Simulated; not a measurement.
**CdBr2 and its elements: formation energy from the elements, by script**

Is CdBr2 stable against its elements? The task is a formation energy from the elements, for CdBr2 and its elements.

The COD entry's cell or inner coordinates are ideal or old and differ from later refinements, so a difference from it is no clean test against experiment.

Program: the Python package of the program. Level of theory: DFT LDA, plane waves, PAW. These are calculated values, not measurements.

### Step 1. The system

CdBr2 R-3m: The structure is trigonal, space group R-3m (No. 166). The conventional cell has a = 3.950 Å, b = 3.950 Å, c = 18.670 Å, α = 90.00°, β = 90.00°, γ = 120.00°. Around Cd (site symmetry -3m) lie 6 Br at 2.76 Å. Br (site symmetry 3m) is surrounded by 3 Cd at 2.76 Å.

Cd P6_3/mmc: It takes space group P6_3/mmc (No. 194, hexagonal). Conventional cell: a = 2.979 Å, b = 2.979 Å, c = 5.618 Å, α = 90.00°, β = 90.00°, γ = 120.00°. Cd (site symmetry -6m2) has 12 Cd at 2.98 to 3.29 Å as nearest neighbours.

Br Cmce: The structure is orthorhombic, space group Cmce (No. 64). Conventional cell: a = 6.726 Å, b = 4.645 Å, c = 8.702 Å, α = 90.00°, β = 90.00°, γ = 90.00°. Br (site symmetry m) has 1 Br at 2.29 Å as nearest neighbours.

Input file cdbr2_cdbr2.extxyz:

```xyz
3
Lattice="1.975 1.14026678 6.22333333 -1.975 1.14026678 6.22333333 0.0 -2.28053356 6.22333333" Properties=species:S:1:pos:R:3 pbc="T T T"
Cd    0.00000000    0.00000000    0.00000000
Br    0.00000000   -0.00000000    4.66750000
Br    0.00000000   -0.00000000   14.00250000
```

The script reads cdbr2_cd.cif:

```cif
data_Cd
_cell_length_a 2.978870
_cell_length_b 2.978870
_cell_length_c 5.617650
_cell_angle_alpha 90.00000
_cell_angle_beta 90.00000
_cell_angle_gamma 120.00000
_symmetry_space_group_name_H-M 'P 1'
_symmetry_Int_Tables_number 1
loop_
_symmetry_equiv_pos_as_xyz
'x, y, z'
loop_
_atom_site_label
_atom_site_type_symbol
_atom_site_fract_x
_atom_site_fract_y
_atom_site_fract_z
Cd1 Cd    0.333333    0.666667    0.250000
Cd2 Cd    0.666667    0.333333    0.750000
```

cdbr2_br.vasp, read by the script:

```text
Br
1.0
   3.36325000   -2.32255000    0.00000000
   3.36325000    2.32255000    0.00000000
   0.00000000    0.00000000    8.70230000
Br
4
Direct
   0.86510000    0.13490000    0.10990000
   0.63490000    0.36510000    0.60990000
   0.13490000    0.86510000    0.89010000
   0.36510000    0.63490000    0.39010000
```

### Step 2. Script

File cdbr2_formation.py:

```python
from collections import Counter
import csv

import dft as az
from ase.io import read
import numpy as np


def solve(name, crystal):
    calc = crystal.calculation()
    calc = calc.mixing('msr1', ndim=6, beta=0.2)
    calc = calc.accuracy('medium')
    calc = calc.functional(az.Functional.LDA).scf(lower_state_search='off')
    calc = calc.basis(380)
    calc = calc.kpoints(spacing=0.26)
    calc = calc.occupations('fermi_dirac', width=0.05)
    calc = calc.stress()
    calc = calc.relax(force_tolerance=0.02, max_steps=60, fix_cell=['shape'])
    return calc.run(threads=1, backend='cpu')


def counts(outcome):
    return Counter(site.symbol for site in outcome.lattice.sites)

def formation_energy(outcome, mu):
    n = counts(outcome)
    return (outcome.report['energy_sigma0_ev'] - sum(k * mu[element] for element, k in n.items())) / sum(n.values())


def volume_per_atom(outcome):
    return abs(np.linalg.det(outcome.lattice.cell_ang)) / len(outcome.lattice.sites)

phases = {}
cdbr2 = az.Crystal.from_extxyz('cdbr2_cdbr2.extxyz')
phases['CdBr2'] = cdbr2
atoms = read('cdbr2_cd.cif')
cd = az.Crystal.from_ase(atoms)
phases['Cd'] = cd
atoms = read('cdbr2_br.vasp', format='vasp')
br = az.Crystal.from_ase(atoms)
phases['Br'] = br

done = {}
for name, crystal in phases.items():
    done[name] = solve(name, crystal)
    print(f'{name}: {done[name].report["energy_sigma0_ev"]:.4f} eV, {len(done[name].lattice.sites)} atoms')

references = {'Cd': 'Cd', 'Br': 'Br'}
mu = {element: done[name].report['energy_sigma0_ev'] / len(done[name].lattice.sites) for element, name in references.items()}

target = done['CdBr2']
heat = formation_energy(target, mu)
rows = [(name, len(o.lattice.sites), volume_per_atom(o), formation_energy(o, mu)) for name, o in done.items()]
with open('formation.csv', 'w', newline='') as handle:
    writer = csv.writer(handle)
    writer.writerow(['phase', 'atoms', 'V (A^3/atom)', 'E_form (eV/atom)'])
    writer.writerows([round(v, 4) if isinstance(v, float) else v for v in row] for row in rows)
print(open('formation.csv').read())
```

### Step 3. The input behind the calls

The engine receives this input (first run):

```yaml
crystal:
  lattice:
    - [1.975, 1.14026678, 6.22333333]
    - [-1.975, 1.14026678, 6.22333333]
    - [0.0, -2.28053356, 6.22333333]
  atoms:
    - { symbol: Cd, position: [0.0, 0.0, 0.0] }
    - { symbol: Br, position: [0.25000000013390467, 0.25000000013390467, 0.25000000013390467] }
    - { symbol: Br, position: [0.750000000401714, 0.750000000401714, 0.750000000401714] }
accuracy: medium
basis:
  ecutwfc: 380.0
kpoints:
  mp_grid:
    kspacing: 0.26
hamiltonian:
  xc: lda
scf:
  lower_state_search: "off"
  mixing:
    algorithm: msr1
    beta: 0.2
    ndim: 6
  occupations:
    method: fermi_dirac
    width: 0.05
relax:
  f_tol: 0.02
  max_steps: 60
  cell:
    fix: [shape]
output:
  stress: true
```

### Step 4. Running it

The run is started by

```bash
> python cdbr2_formation.py
```

The log of the run:

```text
DeckWarning: basis.ecutwfc = 380 eV is below the records' recommended 420 eV, and the density's cutoff is lower with it unless basis.ecutrho_ratio is high enough to keep the records' density cutoff: compare with a run at a higher cutoff
CdBr2: -13508.0673 eV, 3 atoms
DeckWarning: the atoms were moved onto the symmetric positions of the space group found under crystal.symmetry.tolerance 1.0e-5 (fractional; no operation is sought that the atoms, as they stand in a round, miss by more than twice it, and no atom is moved by as much as it), and the run uses the moved positions. Before [...]
Cd: -16235.7843 eV, 2 atoms
Br: -10775.3004 eV, 4 atoms
phase,atoms,V (A^3/atom),E_form (eV/atom)
CdBr2,3,27.1384,-0.8416
Cd,2,20.0528,0.0
Br,4,26.8579,0.0
```

(Warnings from the package without file and line, shortened.)

It took 56 s on 1 thread of Arm Neoverse V1, shared host; peak memory 0.5 GiB.

### Step 5. Inputs of later runs

The engine's inputs for the other runs:

Run 2, against run 1:

```diff
@@ -3,3 +3,3 @@
-    - [1.975, 1.14026678, 6.22333333]
-    - [-1.975, 1.14026678, 6.22333333]
-    - [0.0, -2.28053356, 6.22333333]
+    - [2.97887, 0.0, 0.0]
+    - [-1.4894349999999994, 2.579777094571351, 0.0]
+    - [0.0, 0.0, 5.61765]
@@ -7,3 +7,2 @@
-    - { symbol: Cd, position: [0.0, 0.0, 0.0] }
-    - { symbol: Br, position: [0.25000000013390467, 0.25000000013390467, 0.25000000013390467] }
-    - { symbol: Br, position: [0.750000000401714, 0.750000000401714, 0.750000000401714] }
+    - { symbol: Cd, position: [0.333333, 0.666667, 0.25] }
+    - { symbol: Cd, position: [0.666667, 0.333333, 0.75] }
```

Run 3, against run 1:

```diff
@@ -3,3 +3,3 @@
-    - [1.975, 1.14026678, 6.22333333]
-    - [-1.975, 1.14026678, 6.22333333]
-    - [0.0, -2.28053356, 6.22333333]
+    - [3.36325, -2.32255, 0.0]
+    - [3.36325, 2.32255, 0.0]
+    - [0.0, 0.0, 8.7023]
@@ -7,3 +7,4 @@
-    - { symbol: Cd, position: [0.0, 0.0, 0.0] }
-    - { symbol: Br, position: [0.25000000013390467, 0.25000000013390467, 0.25000000013390467] }
-    - { symbol: Br, position: [0.750000000401714, 0.750000000401714, 0.750000000401714] }
+    - { symbol: Br, position: [0.8651, 0.13489999999999996, 0.1099] }
+    - { symbol: Br, position: [0.6349, 0.3651, 0.6099] }
+    - { symbol: Br, position: [0.13490000000000002, 0.8651, 0.8901] }
+    - { symbol: Br, position: [0.3651, 0.6349, 0.3901] }
```

### Step 6. The engine's runs

From the records of these 3 runs:

| run | system | space group at the end | energy (eV/atom) | from the elements (meV/atom) | final volume (Å³/atom) | pressure (GPa) | SCF cycles in all | CPU time (s) |
| --- | --- | --- | --- | --- | --- | --- | --- | --- |
| 1 | CdBr2 (3 atoms) | R-3m | -4502.6891 | -841.6 | 27.14 | -0.03 | 28 | 20 |
| 2 | Cd (2 atoms) | P6_3/mmc | -8117.8921 | 0.0 | 20.05 | -0.03 | 27 | 7.3 |
| 3 | Br (4 atoms) | Cmce | -2693.8251 | 0.0 | 26.86 | 0.00 | 49 | 27 |

Energies are extrapolated to zero smearing width, as in the script. Totals carry meaning only in balanced differences at one level of theory.

### Step 7. The relaxation of run 1, step by step

Step by step:

| step | energy from step 1 (eV/cell) | largest force component (eV/Å) | pressure (GPa) | volume (Å³) |
| --- | --- | --- | --- | --- |
| 1 | 0.0000 | 0.1612 | -1.37 | 84.09 |
| 2 | -0.0084 | 0.1385 | 0.59 | 81.28 |
| 3 | -0.0109 | 0.0347 | 0.03 | 80.81 |
| 4 | -0.0112 | 0.0006 | -0.02 | 81.42 |
| 5 | -0.0108 | 0.0006 | -0.03 | 81.42 |

Step 1 is the start. Step 5 repeats the geometry before it on a plane-wave basis chosen anew for that cell, so its energy need not be comparable with the rows above. The cutoff lies under the recommended one, as the log warns, so the cell and pressures carry a basis error.

Lengths and angles in the start's conventional setting:

|  | before | after | change |
| --- | --- | --- | --- |
| a (Å) | 3.950 | 3.908 | -1.1 % |
| b (Å) | 3.950 | 3.908 | -1.1 % |
| c (Å) | 18.670 | 18.470 | -1.1 % |
| volume (Å³/atom) | 28.03 | 27.14 | -3.2 % |
| shortest distance (Å) | 2.761 | 2.735 | -0.9 % |
| space group (0.01 Å) | R-3m | R-3m | same |

Forces and stress were held to the start's 12 operations: a distortion of lower symmetry was not tested.

### Step 8. The relaxation of run 2, step by step

The steps of the relaxation:

```csv
step,energy from step 1 (eV/cell),largest force component (eV/Å),pressure (GPa),volume (Å³)
1,0.0000,0.0000,-4.44,43.17
2,-0.0393,0.0000,2.31,38.96
3,-0.0466,0.0000,-0.37,40.31
4,-0.0469,0.0000,-0.01,40.11
5,-0.0465,0.0000,-0.03,40.11
```

Step 1 is the start. Step 5 repeats the geometry before it on a plane-wave basis chosen anew for that cell, so its energy need not be comparable with the rows above. The cutoff lies under the recommended one, as the log warns, so the cell and pressures carry a basis error.

|  | before | after | change |
| --- | --- | --- | --- |
| a (Å) | 2.979 | 2.907 | -2.4 % |
| b (Å) | 2.979 | 2.907 | -2.4 % |
| c (Å) | 5.618 | 5.481 | -2.4 % |
| volume (Å³/atom) | 21.59 | 20.05 | -7.1 % |
| shortest distance (Å) | 2.979 | 2.907 | -2.4 % |
| space group (0.01 Å) | P6_3/mmc | P6_3/mmc | same |

Forces and stress were held to the start's 24 operations: a distortion of lower symmetry was not tested.

### Step 9. Outcome

```
                                 quantity          value
                            runs compared              3
energy of CdBr2 (run 1) from the elements  -842 meV/atom
```

In words: CdBr2 lies 842 meV/atom below its elements, which says nothing yet of competing compounds. In run 1, over 3 moves the cell shrank by 3.2 % in volume, and the space group stayed R-3m. In run 2, the volume shrank by 7.1 % over 3 moves, and the space group stayed P6_3/mmc. Notes:
- The cutoff lies under the one recommended for these potentials.
- For the metals among these cells the mesh is coarse, so their volumes and pressures are rough.
- Atoms and volume are relaxed with the cell's shape held, which in cells of lower than cubic symmetry can hide stresses and shift volumes.
- Of the deposited cell: the entry's cell lengths or inner coordinates differ somewhat from later room-temperature determinations.
- The compound is the structure given, not necessarily its lowest; energies are at zero temperature, with no correction for gases. A semilocal functional's error on such energies is often 0.05 to 0.1 eV an atom, and 0.1 to 0.3 eV against gases such as O2 or F2.
